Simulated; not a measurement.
# AlH4OSSi radical: reading failed and doubtful runs

3 inputs were typed for AlH4OSSi radical. Each is run as it stands; the log then has to tell whether the result can be used.

Method: the settings change from run to run; program: unnamed code, Gaussian basis.

## (1) The molecule

The structure was relaxed beforehand with PBE0-D4 in a triple-zeta def2 set.

8 atoms, charge 0, spin multiplicity 2.

Atoms are counted from 1 here; the program's logs count them from 0.

Bond lengths: Si1–O2 1.627 Å, Si1–H5 1.487 Å, Si1–H6 1.487 Å, Si1–H7 1.487 Å, O2–Al3 1.685 Å, Al3–S4 2.204 Å, S4–H8 1.347 Å. Angles: O2–Si1–H5 109.8°, O2–Si1–H6 110.3°, O2–Si1–H7 110.1°, H5–Si1–H6 108.8°, H5–Si1–H7 108.9°, H6–Si1–H7 108.9°, Si1–O2–Al3 171.2°, O2–Al3–S4 117.4°, Al3–S4–H8 91.1°.

## (2) Try 1

Input file in.yaml:

```yaml
crystal:
  periodic: [false, false, false]
  atoms:
    - {symbol: Si, position_ang: [-0.338681, 3.242096, -0.522083]}
    - {symbol: O, position_ang: [0.606732, 0.087876, 0.883378]}
    - {symbol: Al, position_ang: [1.807754, -2.872073, 2.764739]}
    - {symbol: S, position_ang: [0.738609, -7.246743, 0.967512]}
    - {symbol: H, position_ang: [-2.472874, 2.774156, -2.956548]}
    - {symbol: H, position_ang: [-1.734084, 5.127852, 1.758026]}
    - {symbol: H, position_ang: [2.294435, 4.781259, -1.703940]}
    - {symbol: H, position_ang: [-0.698830, -6.019819, -1.313847]}
basis:
  gaussian: {orbitals: ANO-RCC-VTZP}
magnetization: {spin_polarized: true, initial_magnetization: 1}
hamiltonian: {xc: {name: B3LYP5}}
output: {forces: true}
```

On the command line:

```
dft run in.yaml --threads 4 --pin off --events-out ev --progress --plain --max-ram 10444MiB
```

Standard output:

```text
Functional definition: B3LYP5
  name "B3LYP5"
  cite "Stephens, Devlin, Chabalowski & Frisch, J. Phys. Chem. 98, 11623 (1994) doi:10.1021/j100096a001"
  cite "Becke, Phys. Rev. A 38, 3098 (1988) doi:10.1103/PhysRevA.38.3098"
  cite "Lee, Yang & Parr, Phys. Rev. B 37, 785 (1988) doi:10.1103/PhysRevB.37.785"
  cite "Vosko, Wilk & Nusair, Can. J. Phys. 58, 1200 (1980) doi:10.1139/p80-159"
  parameter a0 = 0.2
  parameter ax = 0.72
  parameter ac = 0.81
  exchange = (1 - a0 - ax)*slater_x + ax*b88_x + a0*exact_x
  correlation = (1 - ac)*vwn5_c + ac*lyp_c
1530 factors; their error is unknown
mean field evaluation 1: about -27415.3295 eV, gradient 7.1e1 eV
mean field evaluation 2: about -26766.2926 eV, gradient 1.2e2 eV
mean field evaluation 4: about -27241.0472 eV, gradient 8.7e1 eV
mean field evaluation 8: about -27454.9095 eV, gradient 4.5e0 eV
mean field evaluation 16: about -27458.3618 eV, gradient 3.0e0 eV
mean field evaluation 32: about -27458.6323 eV, gradient 3.9e-3 eV
mean field evaluation 64: about -27429.4498 eV, gradient 6.5e1 eV
mean field evaluation 96: about -27459.0604 eV, gradient 7.0e-7 eV
mean field evaluation 128: about -27453.1829 eV, gradient 1.7e1 eV
mean field evaluation 160: about -27448.5218 eV, gradient 3.1e1 eV
mean field evaluation 192: about -27459.0603 eV, gradient 3.2e-2 eV
Error: SIGTERM received: run cancelled behind 192 evaluations of the mean field
```

Wall time 91 s (4 threads of Intel Xeon Platinum 8488C, shared host).

What is wrong: The run hit its time limit. The geometry is stretched to more than twice its size. The shortest distance is 2.96 Å (S4–H8), against 1.35 Å in the relaxed molecule. Fix: use the relaxed coordinates.

## (3) Try 2

Input file in.yaml:

```yaml
crystal:
  periodic: [false, false, false]
  atoms:
    - {symbol: Si, position_ang: [-0.178177, 1.489920, -0.210944]}
    - {symbol: O, position_ang: [0.351671, 0.073354, 0.406816]}
    - {symbol: Al, position_ang: [0.831600, -1.312636, 1.293980]}
    - {symbol: S, position_ang: [0.368153, -3.309269, 0.456013]}
    - {symbol: H, position_ang: [-1.112734, 1.258532, -1.326754]}
    - {symbol: H, position_ang: [-0.825845, 2.319194, 0.813744]}
    - {symbol: H, position_ang: [1.062327, 2.191857, -0.828572]}
    - {symbol: H, position_ang: [-0.322175, -2.752780, -0.561245]}
basis:
  gaussian: {orbitals: "6-31++G**", nuclear_model: gaussian}
total_charge: -1
hamiltonian: {xc: {name: HF}}
correlation: {method: mp2, frozen_orbitals: {Si: 9}}
output: {forces: true}
```

Same command.

Standard output:

```text
Functional definition: HF
  name "HF"
  cite "Fock, Z. Phys. 61, 126 (1930) doi:10.1007/BF01340294"
  parent pbe
  exchange = exact_x
  correlation = 0
Error: "frozen_orbitals" has no count for O
```

Run time: 0.05 s. Hardware: 4 threads of Intel Xeon Platinum 8488C, shared host.

**Diagnosis.** Refused before any calculation. Frozen orbitals are typed for one element alone, and the program wants a count for each. It also asks for charge -1 and multiplicity 1, another species or state than the molecule above. To mend it, leave frozen_orbitals out, or give every element a count that its core really has, and set charge and spin to those of the species named.

## (4) Try 3

Input file in.yaml:

```yaml
crystal:
  periodic: [false, false, false]
  atoms:
    - {symbol: Si, position_ang: [-0.153946, 1.473680, -0.237310]}
    - {symbol: O, position_ang: [0.275787, 0.039944, 0.401535]}
    - {symbol: Al, position_ang: [0.821706, -1.305488, 1.256700]}
    - {symbol: S, position_ang: [0.335731, -3.293974, 0.439778]}
    - {symbol: H, position_ang: [-1.124034, 1.260980, -1.343885]}
    - {symbol: H, position_ang: [-0.788220, 2.330842, 0.799103]}
    - {symbol: H, position_ang: [1.042925, 2.173299, -0.774518]}
    - {symbol: H, position_ang: [-0.317650, -2.736281, -0.597203]}
basis:
  gaussian: {orbitals: ANO-RCC-VTZP, fitting: {mean_field: cc-pVTZ-jkfit}}
magnetization: {spin_polarized: true, initial_magnetization: 1}
hamiltonian: {xc: {name: PBE-QIDH}}
scf: {lower_state_search: full}
kpoints: {mp_grid: {grid: [2, 2, 2]}}
output: {forces: true}
```

Launched as before.

Standard output:

```text
Error: invalid value for `basis.gaussian`: such a run doesn't read kpoints; remove what it names
```

Wall time 0.05 s (4 threads of Intel Xeon Platinum 8488C, shared host).

What is wrong: The program refused the input. The input holds a key that doesn't belong there. 

## (5) How the tries ended

```csv
try,level,ended,cause,time
1,B3LYP5/ANO-RCC-VTZP,timeout,the geometry is stretched to more than twice its size,91 s
2,MP2/6-31++G**,refused,"frozen orbitals are typed for one element alone, and the program wants a count for each",0.05 s
3,PBE-QIDH/ANO-RCC-VTZP,refused,the input holds a key that doesn't belong there,0.05 s
```

1 timeout, 2 refused. A refusal costs next to no computing time.
